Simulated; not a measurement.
# SiGe2H (quartet): trial inputs and their diagnosis at a displaced geometry (v2)

2 inputs are run for SiGe2H (quartet) as typed; the log has to tell whether the result can be used and what must change.

Method: the settings change from run to run; program: unnamed code, Gaussian basis.

27 further runs of the same task are left out: 13 that didn't finish, 14 set aside as unsound or not needed. Runs told in other sessions of the task aren't counted.

## 1. The geometry

The geometry is a PBE0/def2-TZVP stationary point (not a proven minimum) with its atoms shifted at random (size 0.100 Å). No spin-orbit coupling is included. The filled d shell of Ge may be among the frozen orbitals whatever the setting's name suggests.

4 atoms, charge 0, spin multiplicity 4.

Atoms are counted from 1 here; the program's logs count them from 0.

Bond lengths: Ge1–Ge2 2.391 Å, Ge2–Si3 2.348 Å, Si3–H4 1.483 Å. Angles: Ge1–Ge2–Si3 169.0°, Ge2–Si3–H4 81.7°.

## 2. Input 1

in.yaml reads:

```yaml
crystal:
  periodic: [false, false, false]
  atoms:
    - {symbol: Ge, position_ang: [0.064554, -0.314526, 2.941403]}
    - {symbol: Ge, position_ang: [-0.100364, -0.204912, 0.558993]}
    - {symbol: Si, position_ang: [-0.023688, -0.480209, -1.771386]}
    - {symbol: H, position_ang: [0.059498, 0.999647, -1.729010]}
basis:
  gaussian: {orbitals: STO-3G}
magnetization: {spin_polarized: false, initial_magnetization: 7}
correlation: {method: bccd_t, electrons: all}
```

Run with:

```console
$ dft run in.yaml --threads 1 --pin off --events-out ev --progress --plain --max-ram 2393MiB
```

Log:

```text
Functional definition: HF
  name "HF"
  cite "Fock, Z. Phys. 61, 126 (1930) doi:10.1007/BF01340294"
  parent pbe
  exchange = exact_x
  correlation = 0
454 factors; integrals over basis functions are off by at most 2.3e-5 eV
mean field evaluation 1: about -119438.2243 eV, gradient 8.5e0 eV
mean field evaluation 2: about -119438.2491 eV, gradient 8.5e0 eV
mean field evaluation 4: about -119440.4145 eV, gradient 2.3e0 eV
mean field evaluation 8: about -119440.6499 eV, gradient 5.8e-2 eV
mean field evaluation 16: about -119440.5824 eV, gradient 1.0e0 eV
mean field evaluation 32: about -119438.0927 eV, gradient 1.4e0 eV
mean field evaluation 64: about -119437.9421 eV, gradient 1.9e0 eV
mean field evaluation 96: about -119435.1324 eV, gradient 1.3e0 eV
mean field evaluation 128: about -119437.9612 eV, gradient 2.7e-2 eV
mean field -119440.64955309 eV, -4389.3629112961 hartree, gradient 3.6e-6 eV, S^2 15.750000; 4 other end points of the search recorded, 0 dependent functions left out
determinant -119440.64955309 eV, -4389.3629112961 hartree, with singles and doubles -119442.36460789 eV, -4389.4259383976 hartree
determinant -119437.98512989 eV, -4389.2649955493 hartree, with singles and doubles -119440.08944159 eV, -4389.3423275779 hartree
determinant -119437.81682745 eV, -4389.2588105488 hartree, with singles and doubles -119439.72141282 eV, -4389.3288027700 hartree
reference -119440.64955309 eV, -4389.3629112961 hartree; 43, 36 occupied and 3, 10 virtual orbitals, 454 factors
second order -1.04990922 eV of doubles, -0.04309551 eV of singles
cycle   1  -1.71637211 eV  change   -1.3e-3 eV  update   4.4e-3
cycle   2  -1.71536409 eV  change    1.0e-3 eV  update   2.3e-3
cycle   3  -1.71477276 eV  change    5.9e-4 eV  update   1.7e-3
cycle   4  -1.71441079 eV  change    3.6e-4 eV  update   1.0e-3
cycle   5  -1.71460001 eV  change   -1.9e-4 eV  update   5.7e-4
cycle   6  -1.71507827 eV  change   -4.8e-4 eV  update   3.1e-4
cycle   7  -1.71520396 eV  change   -1.3e-4 eV  update   1.5e-4
cycle   8  -1.71526231 eV  change   -5.8e-5 eV  update   9.2e-5
perturbative correction -0.02670763 eV, -0.0009814872 hartree
Total energy: -119442.39152303 eV, -4389.4269275104 hartree
```

Run time: 21 s. Hardware: 1 thread of Arm Neoverse V1, shared host; peak memory 0.52 GiB.

Diagnosis: The run converged, which proves nothing about the input. Far too many unpaired electrons are asked for. Its energy belongs to the state of multiplicity 8, not to the quartet that was meant. Fix: set initial_magnetization to that of the wanted state.

## 3. Input 2

in.yaml reads:

```yaml
crystal:
  periodic: [false, false, false]
  atoms:
    - {symbol: Ge, position_ang: [0.064554, -0.314526, 2.941403]}
    - {symbol: Ge, position_ang: [-0.100364, -0.204912, 0.558993]}
    - {symbol: Si, position_ang: [-0.023688, -0.480209, -1.771386]}
    - {symbol: H, position_ang: [0.059498, 0.999647, -1.729010]}
basis:
  gaussian: {orbitals: cc-pVDZ}
magnetization: {spin_polarized: false, initial_magnetization: 3}
correlation: {method: CCSDT(Q), electrons: outside_noble_gas}
accuracy: high
scf: {omitted_lower_state_checks: [cluster_reference]}
```

Same command.

Log:

```text
Error: YAML parse error: error: line 11 column 23: unknown variant `CCSDT(Q)`, expected one of mp2, rpa, ccsd, ccsd_t, bccd, bccd_t, ccsdt, ccsdt_q, ccsdt_q_b, ccsdtq, fci, sc_nevpt2, fic_nevpt4_sd, fic_mrcisd_q, fic_mrcisd_q_relaxed
  --> <input>:11:23
   |
 9 |   gaussian: {orbitals: cc-pVDZ}
10 | magnetization: {spin_polarized: false, initial_magnetization: 3}
11 | correlation: {method: CCSDT(Q), electrons: outside_noble_gas}
   |                       ^ unknown variant `CCSDT(Q)`, expected one of mp2, rpa, ccsd, ccsd_t, bccd, bccd_t, ccsdt, ccsdt_q, ccsdt_q_b, ccsdtq, fci, sc_nevpt2, fic_nevpt4_sd, fic_mrcisd_q, fic_mrcisd_q_relaxed
12 | accuracy: high
13 | scf: {omitted_lower_state_checks: [cluster_reference]}
   |
```

It took 0.03 s on 1 thread of Arm Neoverse V1, shared host.

Diagnosis: The run was refused. The method's name isn't one that the program knows. Fix: name one from the list in the message.

## 4. How the runs ended

| input | level | ended | cause | time |
| --- | --- | --- | --- | --- |
| 1 | BCCD(T) on ROHF/STO-3G | converged | far too many unpaired electrons are asked for | 21 s |
| 2 | 'CCSDT(Q)'/cc-pVDZ | refused | the method's name isn't one that the program knows | 0.03 s |

1 converged, 1 refused. The input that converges on a wrong geometry or spin is the dangerous one: no error points at it, so geometry and ⟨S²⟩ have to be checked.
